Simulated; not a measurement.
# AlGaH+ (triplet): one geometry, many settings

What do other methods and options give for AlGaH+ (triplet) at this geometry, and how long do they take?

The runs use an electronic-structure code, Gaussian basis; the settings change from run to run.

14 further runs of the same task are left out: 9 that didn't finish, 5 set aside as unsound or not needed.

## (1) What is computed

The geometry is a PBE0/def2-TZVP stationary point (not a proven minimum) of the parent state, kept for this charge and spin. No spin-orbit coupling is included. The filled d shell of Ga may be among the frozen orbitals whatever the setting's name suggests; the logs give the count.

3 atoms, charge 1, spin multiplicity 3.

Atoms are counted from 1 here; the program's logs count them from 0.

Bond lengths: Al1–Ga2 2.308 Å, Ga2–H3 1.559 Å. Angles: Al1–Ga2–H3 180.0°.

## (2) BCCD(T)/6-31G

in.yaml

```yaml
crystal:
  periodic: [false, false, false]
  atoms:
    - {symbol: Al, position_ang: [0.000000, 0.000000, 2.058500]}
    - {symbol: Ga, position_ang: [0.000000, 0.000000, -0.249900]}
    - {symbol: H, position_ang: [0.000000, 0.000000, -1.808600]}
basis:
  gaussian: {orbitals: 6-31G}
total_charge: 1
magnetization: {spin_polarized: false, initial_magnetization: 2}
hamiltonian: {xc: {name: PBE0}}
correlation: {method: bccd_t, electrons: valence, diis_vectors: 1}
```

Launch:

```bash
$ dft run in.yaml --threads 1 --pin off --events-out ev --progress --plain --max-ram 2393MiB
```

Log (excerpt; [...] marks lines left out):

```text
Functional definition: PBE0
  name "PBE0"
  cite "Adamo & Barone, J. Chem. Phys. 110, 6158 (1999) doi:10.1063/1.478522"
  cite "Perdew, Burke & Ernzerhof, Phys. Rev. Lett. 77, 3865 (1996) doi:10.1103/PhysRevLett.77.3865"
  parent pbe
[...]
420 factors; integrals over basis functions are off by at most 5.8e-4 eV
[...]
mean field -58961.50922127 eV, -2166.7954983354 hartree, gradient 7.2e-6 eV, S^2 2.000000; 3 other end points of the search recorded, 0 dependent functions left out
[...]
14 core orbitals not correlated: weight in the atoms' cores, before any rotation towards them, 1.000 or more for the frozen orbitals, at most 0.000 for the correlated occupied ones
reference -58914.77968122 eV, -2165.0782194128 hartree; 9, 7 occupied and 21, 23 virtual orbitals, 420 factors
second order -5.94944595 eV of doubles, -0.21221822 eV of singles
cycle   1  -5.76395010 eV  change    3.9e-1 eV  update   6.9e-2
[...]
cycle  19  -6.06932590 eV  change    1.9e-5 eV  update   1.6e-5
perturbative correction -0.10635030 eV, -0.0039083014 hartree
Total energy: -58920.95535742 eV, -2165.3051713271 hartree
```

Run time: 3.5 s. Hardware: 1 thread of Arm Neoverse V2, shared host.

From the report: correlation -6.1757 eV; largest double amplitude 0.09.

## (3) CCSDT(Q)/B on ROHF/6-31G

Changes to in.yaml since step 2:

```diff
@@ -10,3 +10,3 @@
 magnetization: {spin_polarized: false, initial_magnetization: 2}
-hamiltonian: {xc: {name: PBE0}}
-correlation: {method: bccd_t, electrons: valence, diis_vectors: 1}
+correlation: {method: ccsdt_q_b, electrons: outside_noble_gas}
+accuracy: high
```

The command is unchanged.

Log (excerpt; [...] marks lines left out):

```text
Functional definition: HF
  name "HF"
  cite "Fock, Z. Phys. 61, 126 (1930) doi:10.1007/BF01340294"
  parent pbe
[...]
745 factors; integrals over basis functions are off by at most 6.8e-9 eV
[...]
mean field -58915.11813720 eV, -2165.0906574407 hartree, gradient 2.8e-8 eV, S^2 2.000000; 4 other end points of the search recorded, 0 dependent functions left out
[...]
determinant -58915.11813720 eV, -2165.0906574407 hartree, with singles and doubles -58916.69079547 eV, -2165.1484515661 hartree
determinant -58912.82137628 eV, -2165.0062530339 hartree, with singles and doubles -58914.82064695 eV, -2165.0797248756 hartree
determinant -58911.73607527 eV, -2164.9663689573 hartree, with singles and doubles -58913.70195907 eV, -2165.0386138545 hartree
19 core orbitals not correlated: weight in the atoms' cores, before any rotation towards them, 0.994 or more for the frozen orbitals, at most 0.002 for the correlated occupied ones
reference -58915.11813720 eV, -2165.0906574407 hartree; 4, 2 occupied and 21, 23 virtual orbitals, 745 factors
second order -1.03738515 eV of doubles, -0.01252612 eV of singles
cycle   1  -1.35134496 eV  change   -3.0e-1 eV  update   6.6e-2
[...]
cycle  26  -1.65151372 eV  change   2.0e-10 eV  update  3.9e-10
perturbative correction -0.00146351 eV, -0.0000537830 hartree
Total energy: -58916.77111443 eV, -2165.1514032335 hartree
```

It took 4.6 s on 1 thread of Arm Neoverse V2, shared host.

From the report: correlation -1.6530 eV; T1 0.045; largest double amplitude 0.10.

## (4) CCSD(T)/6-31G

Changes to in.yaml since step 3:

```diff
@@ -10,3 +10,4 @@
 magnetization: {spin_polarized: false, initial_magnetization: 2}
-correlation: {method: ccsdt_q_b, electrons: outside_noble_gas}
-accuracy: high
+hamiltonian: {xc: {name: B3LYP}}
+correlation: {method: ccsd_t, electrons: all}
+scf: {omitted_lower_state_checks: [cluster_reference]}
```

Same command.

Log (excerpt; [...] marks lines left out):

```text
Functional definition: B3LYP
  name "B3LYP"
  cite "Stephens, Devlin, Chabalowski & Frisch, J. Phys. Chem. 98, 11623 (1994) doi:10.1021/j100096a001"
  cite "Becke, Phys. Rev. A 38, 3098 (1988) doi:10.1103/PhysRevA.38.3098"
  cite "Lee, Yang & Parr, Phys. Rev. B 37, 785 (1988) doi:10.1103/PhysRevB.37.785"
  cite "Vosko, Wilk & Nusair, Can. J. Phys. 58, 1200 (1980) doi:10.1139/p80-159"
[...]
420 factors; integrals over basis functions are off by at most 5.8e-4 eV
[...]
mean field -58973.31941845 eV, -2167.2295150763 hartree, gradient 6.9e-7 eV, S^2 2.000000; 3 other end points of the search recorded, 0 dependent functions left out
reference -58914.63668361 eV, -2165.0729643477 hartree; 23, 21 occupied and 21, 23 virtual orbitals, 420 factors
second order -7.48496273 eV of doubles, -0.36337111 eV of singles
cycle   1  -7.06500790 eV  change    7.8e-1 eV  update   7.7e-2
[...]
cycle  10  -7.45765638 eV  change    3.5e-5 eV  update   1.9e-5
perturbative correction -0.15415835 eV, -0.0056652149 hartree
Total energy: -58922.24849835 eV, -2165.3526933798 hartree
Checks for a lower state left out: cluster_reference
```

Run time: 4.7 s. Hardware: 1 thread of Arm Neoverse V2, shared host.

From the report: correlation -7.6118 eV; T1 0.012; largest double amplitude 0.09. The orbitals are Kohn-Sham ones, so correlation energy and T1 don't compare with those on Hartree-Fock orbitals.

## (5) BCCD/def2-SVPD

in.yaml

```yaml
crystal:
  periodic: [false, false, false]
  atoms:
    - {symbol: Al, position_ang: [0.000000, 0.000000, 2.058500]}
    - {symbol: Ga, position_ang: [0.000000, 0.000000, -0.249900]}
    - {symbol: H, position_ang: [0.000000, 0.000000, -1.808600]}
basis:
  gaussian: {orbitals: def2-SVPD}
total_charge: 1
magnetization: {spin_polarized: true, initial_magnetization: 2}
hamiltonian: {xc: {name: PBE0}}
correlation: {method: bccd, electrons: outside_noble_gas}
accuracy: high
```

The command is unchanged.

Log (excerpt; [...] marks lines left out):

```text
Functional definition: PBE0
  name "PBE0"
  cite "Adamo & Barone, J. Chem. Phys. 110, 6158 (1999) doi:10.1063/1.478522"
  cite "Perdew, Burke & Ernzerhof, Phys. Rev. Lett. 77, 3865 (1996) doi:10.1103/PhysRevLett.77.3865"
  parent pbe
[...]
1154 factors; integrals over basis functions are off by at most 4.4e-9 eV
[...]
mean field -58962.69679150 eV, -2166.8391407364 hartree, gradient 1.8e-8 eV, S^2 2.004556; 2 other end points of the search recorded, 0 dependent functions left out
19 core orbitals not correlated: weight in the atoms' cores, before any rotation towards them, 0.997 or more for the frozen orbitals, at most 0.001 for the correlated occupied ones
reference -58915.42351297 eV, -2165.1018797933 hartree; 4, 2 occupied and 47, 49 virtual orbitals, 1154 factors
second order -2.03272576 eV of doubles, -0.15295911 eV of singles
cycle   1  -2.57383455 eV  change   -3.9e-1 eV  update   5.8e-2
[...]
cycle  27  -2.73985825 eV  change   1.7e-10 eV  update  5.4e-10
Total energy: -58918.16337122 eV, -2165.2025677268 hartree
```

Wall time 12 s (1 thread of Arm Neoverse V2, shared host); peak memory 0.32 GiB.

From the report: ⟨S²⟩ of the determinant 2.005 (pure triplet: 2.00); correlation -2.7399 eV; largest double amplitude 0.08.

## (6) CCSDT(Q) on UHF/6-31G*

in.yaml

```yaml
crystal:
  periodic: [false, false, false]
  atoms:
    - {symbol: Al, position_ang: [0.000000, 0.000000, 2.058500]}
    - {symbol: Ga, position_ang: [0.000000, 0.000000, -0.249900]}
    - {symbol: H, position_ang: [0.000000, 0.000000, -1.808600]}
basis:
  gaussian: {orbitals: "6-31G*"}
total_charge: 1
magnetization: {spin_polarized: true, initial_magnetization: 2}
correlation: {method: ccsdt_q, electrons: outside_noble_gas}
scf: {omitted_lower_state_checks: [cluster_reference]}
```

Same command.

Log (excerpt; [...] marks lines left out):

```text
Functional definition: HF
  name "HF"
  cite "Fock, Z. Phys. 61, 126 (1930) doi:10.1007/BF01340294"
  parent pbe
[...]
886 factors; integrals over basis functions are off by at most 1.4e-7 eV
[...]
mean field -58916.73374317 eV, -2165.1500298651 hartree, gradient 7.0e-7 eV, S^2 2.010439; 2 other end points of the search recorded, 0 dependent functions left out
19 core orbitals not correlated: weight in the atoms' cores, before any rotation towards them, 0.998 or more for the frozen orbitals, at most 0.001 for the correlated occupied ones
reference -58916.73374317 eV, -2165.1500298651 hartree; 4, 2 occupied and 33, 35 virtual orbitals, 886 factors
second order -1.62670352 eV of doubles, -0.00000000 eV of singles
cycle   1  -2.01746725 eV  change   -3.9e-1 eV  update   7.0e-2
[...]
cycle  16  -2.35219335 eV  change    4.3e-7 eV  update   4.1e-7
perturbative correction -0.00317913 eV, -0.0001168310 hartree
Total energy: -58919.08911566 eV, -2165.2365882074 hartree
Checks for a lower state left out: cluster_reference
```

It took 6.5 s on 1 thread of Arm Neoverse V2, shared host.

From the report: ⟨S²⟩ of the determinant 2.010 (pure triplet: 2.00); correlation -2.3554 eV; T1 0.035; largest double amplitude 0.10.

## (7) CCSD on ROHF/6-31G

in.yaml

```yaml
crystal:
  periodic: [false, false, false]
  atoms:
    - {symbol: Al, position_ang: [0.000000, 0.000000, 2.058500]}
    - {symbol: Ga, position_ang: [0.000000, 0.000000, -0.249900]}
    - {symbol: H, position_ang: [0.000000, 0.000000, -1.808600]}
basis:
  gaussian: {orbitals: 6-31G}
total_charge: 1
magnetization: {spin_polarized: false, initial_magnetization: 2}
hamiltonian: {pseudopotentials: {relativity: none}}
correlation: {method: ccsd, electrons: outside_noble_gas}
```

Same command.

Log (excerpt; [...] marks lines left out):

```text
Functional definition: HF
  name "HF"
  cite "Fock, Z. Phys. 61, 126 (1930) doi:10.1007/BF01340294"
  parent pbe
[...]
420 factors; integrals over basis functions are off by at most 5.8e-4 eV
[...]
mean field -58915.11795529 eV, -2165.0906507556 hartree, gradient 2.6e-6 eV, S^2 2.000000; 6 other end points of the search recorded, 0 dependent functions left out
determinant -58915.11795529 eV, -2165.0906507556 hartree, with singles and doubles -58916.69469728 eV, -2165.1485949551 hartree
determinant -58912.82108506 eV, -2165.0062423316 hartree, with singles and doubles -58914.82035132 eV, -2165.0797140115 hartree
determinant -58911.73591452 eV, -2164.9663630498 hartree, with singles and doubles -58913.70182126 eV, -2165.0386087899 hartree
19 core orbitals not correlated: weight in the atoms' cores, before any rotation towards them, 0.994 or more for the frozen orbitals, at most 0.002 for the correlated occupied ones
reference -58915.11795529 eV, -2165.0906507556 hartree; 4, 2 occupied and 21, 23 virtual orbitals, 420 factors
second order -1.03736087 eV of doubles, -0.01252696 eV of singles
cycle   1  -1.57901025 eV  change   -7.1e-2 eV  update   1.7e-2
[...]
cycle   9  -1.59386096 eV  change   -1.2e-6 eV  update   4.4e-6
Total energy: -58916.71181624 eV, -2165.1492240654 hartree
```

Run time: 1.7 s. Hardware: 1 thread of Arm Neoverse V2, shared host.

From the report: correlation -1.5939 eV; T1 0.040; largest double amplitude 0.09.

## (8) CCSD on ROHF/6-31G

Changes to in.yaml since step 7:

```diff
@@ -10,3 +10,4 @@
 magnetization: {spin_polarized: false, initial_magnetization: 2}
-hamiltonian: {pseudopotentials: {relativity: none}}
 correlation: {method: ccsd, electrons: outside_noble_gas}
+scf: {omitted_lower_state_checks: [cluster_reference]}
+output: {forces: true}
```

Launched as before.

Log (excerpt; [...] marks lines left out):

```text
Functional definition: HF
  name "HF"
  cite "Fock, Z. Phys. 61, 126 (1930) doi:10.1007/BF01340294"
  parent pbe
[...]
420 factors; integrals over basis functions are off by at most 5.8e-4 eV
[...]
mean field -58915.11795529 eV, -2165.0906507556 hartree, gradient 2.6e-6 eV, S^2 2.000000; 3 other end points of the search recorded, 0 dependent functions left out
19 core orbitals not correlated: weight in the atoms' cores, before any rotation towards them, 0.994 or more for the frozen orbitals, at most 0.002 for the correlated occupied ones
reference -58915.11795529 eV, -2165.0906507556 hartree; 4, 2 occupied and 21, 23 virtual orbitals, 420 factors
second order -1.03736087 eV of doubles, -0.01252696 eV of singles
cycle   1  -1.35132649 eV  change   -3.0e-1 eV  update   6.4e-2
[...]
cycle  13  -1.59386116 eV  change    7.0e-7 eV  update   6.4e-7
[...]
Total energy: -58916.71181644 eV, -2165.1492240727 hartree
Atom 0 at     0.000000     0.000000     2.058500 Å, force     0.000000     0.000000     2.453501 eV/Å
Atom 1 at     0.000000     0.000000    -0.249900 Å, force    -0.000000    -0.000000    -2.188987 eV/Å
Atom 2 at     0.000000     0.000000    -1.808600 Å, force    -0.000000    -0.000000    -0.264514 eV/Å
Dipole moment:     0.000000     0.000000     0.548441 e Å
Checks for a lower state left out: cluster_reference
```

It took 1.4 s on 1 thread of Arm Neoverse V2, shared host.

From the report: correlation -1.5939 eV; T1 0.040; largest double amplitude 0.09.

## (9) HF/6-31G

Changes to in.yaml since step 8:

```diff
@@ -10,4 +10,3 @@
 magnetization: {spin_polarized: false, initial_magnetization: 2}
-correlation: {method: ccsd, electrons: outside_noble_gas}
-scf: {omitted_lower_state_checks: [cluster_reference]}
-output: {forces: true}
+hamiltonian: {xc: hf}
+output: {orbitals: {seedname: orbitals}}
```

The command is unchanged.

Log:

```text
Functional definition: HF
  name "HF"
  cite "Fock, Z. Phys. 61, 126 (1930) doi:10.1007/BF01340294"
  parent pbe
  exchange = exact_x
  correlation = 0
420 factors; integrals over basis functions are off by at most 5.8e-4 eV
mean field evaluation 1: about -58914.1224 eV, gradient 6.3e0 eV
mean field evaluation 2: about -58914.1424 eV, gradient 6.3e0 eV
mean field evaluation 4: about -58914.9578 eV, gradient 1.9e0 eV
mean field evaluation 8: about -58915.1035 eV, gradient 5.0e-1 eV
mean field evaluation 16: about -58914.7754 eV, gradient 3.8e0 eV
mean field -58915.11795406 eV, -2165.0906507106 hartree, gradient 3.2e-5 eV, S^2 2.000000; 0 other end points of the search recorded, 0 dependent functions left out
reference -58915.11795406 eV, -2165.0906507106 hartree; 23, 21 occupied and 21, 23 virtual orbitals, 420 factors
Total energy: -58915.11795406 eV, -2165.0906507106 hartree
```

It took 0.45 s on 1 thread of Arm Neoverse V2, shared host.

## (10) CISDT/6-31G

Changes to in.yaml since step 9:

```diff
@@ -10,3 +10,2 @@
 magnetization: {spin_polarized: false, initial_magnetization: 2}
-hamiltonian: {xc: hf}
-output: {orbitals: {seedname: orbitals}}
+correlation: {active_space: {ras: {orbitals: [2, 2, 21], electrons: 6, max_holes: 3, max_particles: 3}, fixed_orbitals: true}}
```

Same command.

Log:

```text
Functional definition: HF
  name "HF"
  cite "Fock, Z. Phys. 61, 126 (1930) doi:10.1007/BF01340294"
  parent pbe
  exchange = exact_x
  correlation = 0
420 factors; integrals over basis functions are off by at most 5.8e-4 eV
mean field evaluation 1: about -58914.1224 eV, gradient 6.3e0 eV
mean field evaluation 2: about -58914.1424 eV, gradient 6.3e0 eV
mean field evaluation 4: about -58914.9578 eV, gradient 1.9e0 eV
mean field evaluation 8: about -58915.1035 eV, gradient 5.0e-1 eV
mean field evaluation 16: about -58915.1180 eV, gradient 1.5e-6 eV
mean field evaluation 32: about -58915.1180 eV, gradient 4.3e-3 eV
mean field -58915.11795529 eV, -2165.0906507556 hartree, gradient 2.6e-6 eV, S^2 2.000000; 3 other end points of the search recorded, 0 dependent functions left out
reference -58915.11795529 eV, -2165.0906507556 hartree; 23, 21 occupied and 21, 23 virtual orbitals, 420 factors
state -58916.74013777 eV, -2165.1502648623 hartree
Total energy: -58916.74013777 eV, -2165.1502648623 hartree
```

It took 1.4 s on 1 thread of Arm Neoverse V2, shared host.

From the report: 61,258 determinants.

## (11) All runs side by side


| level | correlated | functions | energy (eV) | from FCI (meV) | time |
| --- | --- | --- | --- | --- | --- |
| BCCD(T)/6-31G (on PBE0 orbitals) | valence | 44 | -58920.9554 |  | 3.5 s |
| CCSDT(Q)/B on ROHF/6-31G | outside noble gas | 44 | -58916.7711 | 0.4 | 4.6 s |
| CCSD(T)/6-31G (on B3LYP orbitals) | all | 44 | -58922.2485 |  | 4.7 s |
| BCCD/def2-SVPD (on PBE0 orbitals) | outside noble gas | 70 | -58918.1634 |  | 12 s |
| CCSDT(Q) on UHF/6-31G* | outside noble gas | 56 | -58919.0891 |  | 6.5 s |
| CCSD on ROHF/6-31G | outside noble gas | 44 | -58916.7118 |  | 1.7 s |
| CCSD on ROHF/6-31G | outside noble gas | 44 | -58916.7118 | 59.7 | 1.4 s |
| HF/6-31G |  | 44 | -58915.1180 | 1653.6 | 0.45 s |
| CISDT/6-31G | outside noble gas | 44 | -58916.7401 | 31.4 | 1.4 s |

## (12) Outcome

| quantity | value |
| --- | --- |
| runs | 9 |
| quickest | HF/6-31G, 0.45 s |
| slowest | BCCD/def2-SVPD (on PBE0 orbitals), 12 s |

**Reading.** Total energies in different bases, with other cores or another treatment of relativity can't be set against each other. BCCD/def2-SVPD (on PBE0 orbitals) took 26 times as long as HF/6-31G; the jobs differ in more than the method. Among the correlated runs with a miss given, it spans +0 to +60 meV. Hartree-Fock, CASSCF and CASCI lack dynamic correlation by design.
